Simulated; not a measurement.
# GaAs+ (quartet): correlated methods under varied settings at distance Ga1–As2 = 2.704 Å

What do other methods and options give for GaAs+ (quartet) at this geometry, and how long do they take?

The runs use an electronic-structure code, Gaussian basis; the settings change from run to run.

15 further runs of the same task are left out: 2 for a known fault of the program, 11 that didn't finish, 2 set aside as unsound or not needed.

### Step 1. The geometry

The geometry derives from a PBE0/def2-TZVP stationary point (not a proven minimum). One bond is set to the value named and the two fragments are kept rigid. No spin-orbit coupling is included. The filled d shell of Ga, As may be among the frozen orbitals whatever the setting's name suggests; the logs give the count.

2 atoms, charge 1, spin multiplicity 4.

Atoms are counted from 1 here; the program's logs count them from 0.

Bond lengths: Ga1–As2 2.704 Å.

As a file:

| atom | x (Å) | y (Å) | z (Å) |
| --- | --- | --- | --- |
| Ga1 | 0.0000 | 0.0000 | 0.0000 |
| As2 | 0.0000 | 0.0000 | 2.7035 |

### Step 2. CASCI(7,6)/cc-pVDZ

in.yaml reads:

```yaml
crystal:
  periodic: [false, false, false]
  atoms:
    - {symbol: Ga, position_ang: [0.000000, 0.000000, 0.000000]}
    - {symbol: As, position_ang: [0.000000, 0.000000, 2.703500]}
basis:
  gaussian: {orbitals: cc-pVDZ, point_charges: [{charge: -0.50, position_ang: [3.730, 0.611, -0.716]}]}
total_charge: 1
magnetization: {spin_polarized: false, initial_magnetization: 3}
correlation: {active_space: {window: {electrons: 7, orbitals: 6}, fixed_orbitals: true}}
accuracy: high
```

The run is started by

```console
dft run in.yaml --threads 1 --pin off --events-out ev --progress --plain --max-ram 2393MiB
```

The program printed:

```text
Functional definition: HF
  name "HF"
  cite "Fock, Z. Phys. 61, 126 (1930) doi:10.1007/BF01340294"
  parent pbe
  exchange = exact_x
  correlation = 0
1013 factors; integrals over basis functions are off by at most 4.5e-9 eV
mean field evaluation 1: about -113122.8751 eV, gradient 8.4e0 eV
mean field evaluation 2: about -113122.9079 eV, gradient 8.4e0 eV
mean field evaluation 4: about -113123.6478 eV, gradient 9.9e-1 eV
mean field evaluation 8: about -113123.6866 eV, gradient 2.3e-1 eV
mean field evaluation 16: about -113123.6893 eV, gradient 1.6e-8 eV
mean field -113123.68926837 eV, -4157.2189026221 hartree, gradient 2.4e-8 eV, S^2 3.750000; 0 other end points of the search recorded, 0 dependent functions left out
reference -113123.68926837 eV, -4157.2189026221 hartree; 33, 30 occupied and 21, 24 virtual orbitals, 1013 factors
state -113123.89681319 eV, -4157.2265297536 hartree
Total energy: -113123.89681319 eV, -4157.2265297536 hartree
```

It took 2.1 s on 1 thread of Arm Neoverse V1, shared host.

From the report: 90 determinants; active occupations 2.00, 1.98, 1.00, 1.00, 1.00, 0.03.

### Step 3. CCSDT(Q)/B on UHF/cc-pVDZ

in.yaml reads:

```yaml
crystal:
  periodic: [false, false, false]
  atoms:
    - {symbol: Ga, position_ang: [0.000000, 0.000000, 0.000000]}
    - {symbol: As, position_ang: [0.000000, 0.000000, 2.703500]}
basis:
  gaussian: {orbitals: cc-pVDZ}
total_charge: 1
magnetization: {spin_polarized: true, initial_magnetization: 3}
correlation: {method: ccsdt_q_b, electrons: outside_noble_gas}
```

Launched as before.

The program printed (excerpt; [...] marks lines left out):

```text
Functional definition: HF
  name "HF"
  cite "Fock, Z. Phys. 61, 126 (1930) doi:10.1007/BF01340294"
  parent pbe
[...]
1044 factors; integrals over basis functions are off by at most 1.6e-7 eV
[...]
mean field -113122.02622269 eV, -4157.1577868204 hartree, gradient 6.2e-6 eV, S^2 3.784194; 0 other end points of the search recorded, 0 dependent functions left out
28 core orbitals not correlated: weight in the atoms' cores, before any rotation towards them, 0.999 or more for the frozen orbitals, at most 0.000 for the correlated occupied ones
reference -113122.02622269 eV, -4157.1577868204 hartree; 5, 2 occupied and 21, 24 virtual orbitals, 1044 factors
second order -2.32273345 eV of doubles, -0.00000000 eV of singles
cycle   1  -2.82533086 eV  change   -5.0e-1 eV  update   7.1e-2
[...]
cycle  15  -3.13591473 eV  change    5.6e-7 eV  update   6.3e-7
perturbative correction -0.00391767 eV, -0.0001439717 hartree
Total energy: -113125.16605509 eV, -4157.2731735328 hartree
```

Run time: 6.5 s. Hardware: 1 thread of Arm Neoverse V1, shared host.

From the report: ⟨S²⟩ of the determinant 3.784 (pure quartet: 3.75); correlation -3.1398 eV; T1 0.020; largest double amplitude 0.09.

### Step 4. BCCD/aug-cc-pVDZ

in.yaml reads:

```yaml
crystal:
  periodic: [false, false, false]
  atoms:
    - {symbol: Ga, position_ang: [0.000000, 0.000000, 0.000000]}
    - {symbol: As, position_ang: [0.000000, 0.000000, 2.703500]}
basis:
  gaussian: {orbitals: aug-cc-pVDZ, point_charges: [{charge: -1.00, position_ang: [3.673, 0.157, 0.316]}]}
total_charge: 1
magnetization: {spin_polarized: true, initial_magnetization: 3}
hamiltonian: {xc: {name: B3LYP}}
correlation: {method: bccd, electrons: outside_noble_gas}
scf: {lower_state_search: off}
```

The command is unchanged.

The program printed (excerpt; [...] marks lines left out):

```text
Functional definition: B3LYP
  name "B3LYP"
  cite "Stephens, Devlin, Chabalowski & Frisch, J. Phys. Chem. 98, 11623 (1994) doi:10.1021/j100096a001"
  cite "Becke, Phys. Rev. A 38, 3098 (1988) doi:10.1103/PhysRevA.38.3098"
  cite "Lee, Yang & Parr, Phys. Rev. B 37, 785 (1988) doi:10.1103/PhysRevB.37.785"
  cite "Vosko, Wilk & Nusair, Can. J. Phys. 58, 1200 (1980) doi:10.1139/p80-159"
[...]
842 factors; integrals over basis functions are off by at most 5.2e-4 eV
[...]
mean field -113215.63405310 eV, -4160.5978111386 hartree, gradient 4.2e-6 eV, S^2 3.754849; 0 other end points of the search recorded, 0 dependent functions left out
28 core orbitals not correlated: weight in the atoms' cores, before any rotation towards them, 0.999 or more for the frozen orbitals, at most 0.000 for the correlated occupied ones
reference -113125.45460824 eV, -4157.2837776657 hartree; 5, 2 occupied and 39, 42 virtual orbitals, 842 factors
second order -2.48834154 eV of doubles, -0.14541046 eV of singles
cycle   1  -3.11381478 eV  change   -4.8e-1 eV  update   6.3e-2
[...]
cycle  11  -3.30183359 eV  change    2.0e-7 eV  update   4.9e-6
Total energy: -113128.75644183 eV, -4157.4051178119 hartree
Checks for a lower state left out: stability, starts, cluster_reference, orbital_swaps, neighbouring_geometries, increment
```

Wall time 3.9 s (1 thread of Arm Neoverse V1, shared host).

From the report: ⟨S²⟩ of the determinant 3.755 (pure quartet: 3.75); correlation -3.3018 eV; largest double amplitude 0.06.

### Step 5. CCSD on UHF/cc-pVDZ

in.yaml reads:

```yaml
crystal:
  periodic: [false, false, false]
  atoms:
    - {symbol: Ga, position_ang: [0.000000, 0.000000, 0.000000]}
    - {symbol: As, position_ang: [0.000000, 0.000000, 2.703500]}
basis:
  gaussian: {orbitals: cc-pVDZ}
total_charge: 1
magnetization: {spin_polarized: true, initial_magnetization: 3}
correlation: {method: ccsd, electrons: valence}
output: {forces: true}
```

Same command.

The program printed (excerpt; [...] marks lines left out):

```text
Functional definition: HF
  name "HF"
  cite "Fock, Z. Phys. 61, 126 (1930) doi:10.1007/BF01340294"
  parent pbe
[...]
650 factors; integrals over basis functions are off by at most 8.0e-4 eV
[...]
mean field -113122.02618389 eV, -4157.1577853945 hartree, gradient 9.1e-7 eV, S^2 3.784195; 0 other end points of the search recorded, 0 dependent functions left out
18 core orbitals not correlated: weight in the atoms' cores, before any rotation towards them, 1.000 or more for the frozen orbitals, at most 0.000 for the correlated occupied ones
reference -113122.02618389 eV, -4157.1577853945 hartree; 15, 12 occupied and 21, 24 virtual orbitals, 650 factors
second order -3.16625383 eV of doubles, -0.00000000 eV of singles
cycle   1  -3.64627649 eV  change   -4.8e-1 eV  update   7.1e-2
[...]
cycle  13  -3.90646576 eV  change    1.5e-6 eV  update   9.1e-7
[...]
Total energy: -113125.93264964 eV, -4157.3013453631 hartree
Atom 0 at     0.000000     0.000000     0.000000 Å, force     0.000000     0.000000    -0.410718 eV/Å
Atom 1 at     0.000000     0.000000     2.703500 Å, force     0.000000     0.000000     0.410718 eV/Å
Dipole moment:    -0.000000    -0.000000    -0.582965 e Å
```

Wall time 8 s (1 thread of Arm Neoverse V1, shared host).

From the report: ⟨S²⟩ of the determinant 3.784 (pure quartet: 3.75); correlation -3.9065 eV; T1 0.010; largest double amplitude 0.08.

### Step 6. CCSD(T) on UHF/6-31G

in.yaml reads:

```yaml
crystal:
  periodic: [false, false, false]
  atoms:
    - {symbol: Ga, position_ang: [0.000000, 0.000000, 0.000000]}
    - {symbol: As, position_ang: [0.000000, 0.000000, 2.703500]}
basis:
  gaussian: {orbitals: 6-31G}
total_charge: 1
magnetization: {spin_polarized: true, initial_magnetization: 3}
correlation: {method: ccsd_t, electrons: outside_noble_gas}
```

The command is unchanged.

The program printed (excerpt; [...] marks lines left out):

```text
Functional definition: HF
  name "HF"
  cite "Fock, Z. Phys. 61, 126 (1930) doi:10.1007/BF01340294"
  parent pbe
[...]
505 factors; integrals over basis functions are off by at most 5.7e-4 eV
[...]
mean field -113105.58203860 eV, -4156.5534742015 hartree, gradient 4.1e-6 eV, S^2 3.787434; 0 other end points of the search recorded, 0 dependent functions left out
28 core orbitals not correlated: weight in the atoms' cores, before any rotation towards them, 0.998 or more for the frozen orbitals, at most 0.001 for the correlated occupied ones
reference -113105.58203860 eV, -4156.5534742015 hartree; 5, 2 occupied and 25, 28 virtual orbitals, 505 factors
second order -1.07879678 eV of doubles, -0.00000000 eV of singles
cycle   1  -1.38362236 eV  change   -3.0e-1 eV  update   6.6e-2
[...]
cycle  11  -1.59837949 eV  change   -1.3e-6 eV  update   3.0e-6
perturbative correction -0.02067513 eV, -0.0007597971 hartree
Total energy: -113107.20109322 eV, -4156.6129733614 hartree
```

Run time: 2.5 s. Hardware: 1 thread of Arm Neoverse V1, shared host.

From the report: ⟨S²⟩ of the determinant 3.787 (pure quartet: 3.75); correlation -1.6191 eV; T1 0.021; largest double amplitude 0.09.

### Step 7. BCCD on ROHF/cc-pVDZ

in.yaml reads:

```yaml
crystal:
  periodic: [false, false, false]
  atoms:
    - {symbol: Ga, position_ang: [0.000000, 0.000000, 0.000000]}
    - {symbol: As, position_ang: [0.000000, 0.000000, 2.703500]}
basis:
  gaussian: {orbitals: cc-pVDZ}
total_charge: 1
magnetization: {spin_polarized: false, initial_magnetization: 3}
correlation: {method: bccd, electrons: outside_noble_gas}
accuracy: high
```

The command is unchanged.

The program printed (excerpt; [...] marks lines left out):

```text
Functional definition: HF
  name "HF"
  cite "Fock, Z. Phys. 61, 126 (1930) doi:10.1007/BF01340294"
  parent pbe
[...]
1013 factors; integrals over basis functions are off by at most 4.5e-9 eV
[...]
mean field -113121.90284674 eV, -4157.1532528381 hartree, gradient 2.3e-8 eV, S^2 3.750000; 0 other end points of the search recorded, 0 dependent functions left out
28 core orbitals not correlated: weight in the atoms' cores, before any rotation towards them, 0.999 or more for the frozen orbitals, at most 0.001 for the correlated occupied ones
reference -113121.90284674 eV, -4157.1532528381 hartree; 5, 2 occupied and 21, 24 virtual orbitals, 1013 factors
second order -2.39320921 eV of doubles, -0.03409232 eV of singles
cycle   1  -2.95504927 eV  change   -5.3e-1 eV  update   6.9e-2
[...]
cycle  22  -3.15597491 eV  change   1.5e-10 eV  update  4.2e-10
Total energy: -113125.05882165 eV, -4157.2692327769 hartree
```

Wall time 4 s (1 thread of Arm Neoverse V1, shared host).

From the report: correlation -3.1560 eV; largest double amplitude 0.08.

### Step 8. BCCD on ROHF/6-31G

in.yaml, as its differences from that of step 7:

```diff
@@ -6,3 +6,3 @@
 basis:
-  gaussian: {orbitals: cc-pVDZ}
+  gaussian: {orbitals: 6-31G}
 total_charge: 1
@@ -10,2 +10 @@
 correlation: {method: bccd, electrons: outside_noble_gas}
-accuracy: high
```

Launched as before.

The program printed (excerpt; [...] marks lines left out):

```text
Functional definition: HF
  name "HF"
  cite "Fock, Z. Phys. 61, 126 (1930) doi:10.1007/BF01340294"
  parent pbe
[...]
505 factors; integrals over basis functions are off by at most 5.7e-4 eV
[...]
mean field -113105.46259371 eV, -4156.5490846827 hartree, gradient 3.2e-6 eV, S^2 3.750000; 0 other end points of the search recorded, 0 dependent functions left out
[...]
28 core orbitals not correlated: weight in the atoms' cores, before any rotation towards them, 0.998 or more for the frozen orbitals, at most 0.001 for the correlated occupied ones
reference -113105.46259371 eV, -4156.5490846827 hartree; 5, 2 occupied and 25, 28 virtual orbitals, 505 factors
second order -1.14326333 eV of doubles, -0.04046543 eV of singles
cycle   1  -1.52493664 eV  change   -3.4e-1 eV  update   6.9e-2
[...]
cycle  11  -1.70979642 eV  change   -3.8e-8 eV  update   2.3e-6
Total energy: -113107.17239013 eV, -4156.6119185422 hartree
```

Wall time 2.2 s (1 thread of Arm Neoverse V1, shared host).

From the report: correlation -1.7098 eV; largest double amplitude 0.09.

### Step 9. CCSDT(Q)/B on ROHF/STO-3G

in.yaml, as its differences from that of step 8:

```diff
@@ -6,5 +6,5 @@
 basis:
-  gaussian: {orbitals: 6-31G}
+  gaussian: {orbitals: STO-3G}
 total_charge: 1
 magnetization: {spin_polarized: false, initial_magnetization: 3}
-correlation: {method: bccd, electrons: outside_noble_gas}
+correlation: {method: ccsdt_q_b, electrons: valence}
```

Same command.

The program printed (excerpt; [...] marks lines left out):

```text
Functional definition: HF
  name "HF"
  cite "Fock, Z. Phys. 61, 126 (1930) doi:10.1007/BF01340294"
  parent pbe
[...]
410 factors; integrals over basis functions are off by at most 3.6e-8 eV
[...]
mean field -111840.06789521 eV, -4110.0466872283 hartree, gradient 1.3e-6 eV, S^2 3.750000; 31 other end points of the search recorded, 0 dependent functions left out
[...]
determinant -111840.06789521 eV, -4110.0466872283 hartree, with singles and doubles -111841.81483970 eV, -4110.1108862540 hartree
determinant -111839.96489066 eV, -4110.0429018807 hartree, with singles and doubles -111841.75182435 eV, -4110.1085704826 hartree
determinant -111839.67815902 eV, -4110.0323646872 hartree, with singles and doubles -111841.57404025 eV, -4110.1020370374 hartree
determinant -111838.87155898 eV, -4110.0027226826 hartree, with singles and doubles -111840.23223291 eV, -4110.0527265274 hartree
[...]
determinant -111838.22872346 eV, -4109.9790989129 hartree, with singles and doubles -111841.54683209 eV, -4110.1010371560 hartree
determinant -111838.21227873 eV, -4109.9784945803 hartree, with singles and doubles -111841.53198454 eV, -4110.1004915185 hartree
determinant -111838.09758476 eV, -4109.9742796548 hartree, with singles and doubles -111841.43549063 eV, -4110.0969454328 hartree
[...]
unrestricted determinant -111840.34497899 eV, -4110.0568698694 hartree, S^2 4.7046
18 core orbitals not correlated: weight in the atoms' cores, before any rotation towards them, 0.999 or more for the frozen orbitals, at most 0.001 for the correlated occupied ones
reference -111840.06789521 eV, -4110.0466872283 hartree; 15, 12 occupied and 3, 6 virtual orbitals, 410 factors
second order -0.99818788 eV of doubles, -0.01703866 eV of singles
cycle   1  -1.33699644 eV  change   -3.2e-1 eV  update   1.0e-1
[...]
cycle  86  -1.87168234 eV  change    1.8e-7 eV  update   2.8e-6
perturbative correction -0.00693344 eV, -0.0002547994 hartree
Total energy: -111841.94651100 eV, -4110.1157250850 hartree
```

Wall time 61 s (1 thread of Arm Neoverse V1, shared host); peak memory 0.56 GiB.

From the report: correlation -1.8786 eV; T1 0.046; largest double amplitude 0.12.

### Step 10. All runs side by side

| level | correlated | functions | energy (eV) | time |
| --- | --- | --- | --- | --- |
| CASCI(7,6)/cc-pVDZ (beside a point charge) |  | 54 | -113123.8968 | 2.1 s |
| CCSDT(Q)/B on UHF/cc-pVDZ | outside noble gas | 54 | -113125.1661 | 6.5 s |
| BCCD/aug-cc-pVDZ (beside a point charge, on B3LYP orbitals) | outside noble gas | 72 | -113128.7564 | 3.9 s |
| CCSD on UHF/cc-pVDZ | valence | 54 | -113125.9326 | 8 s |
| CCSD(T) on UHF/6-31G | outside noble gas | 58 | -113107.2011 | 2.5 s |
| BCCD on ROHF/cc-pVDZ | outside noble gas | 54 | -113125.0588 | 4 s |
| BCCD on ROHF/6-31G | outside noble gas | 58 | -113107.1724 | 2.2 s |
| CCSDT(Q)/B on ROHF/STO-3G | valence | 36 | -111841.9465 | 61 s |

### Step 11. Outcome

```
quantity                                              value
    runs                                                  8
quickest  CASCI(7,6)/cc-pVDZ (beside a point charge), 2.1 s
 slowest                    CCSDT(Q)/B on ROHF/STO-3G, 61 s
```

Total energies in different bases, with other cores or another treatment of relativity can't be set against each other. CCSDT(Q)/B on ROHF/STO-3G took 29 times as long as CASCI(7,6)/cc-pVDZ (beside a point charge); the jobs differ in more than the method.
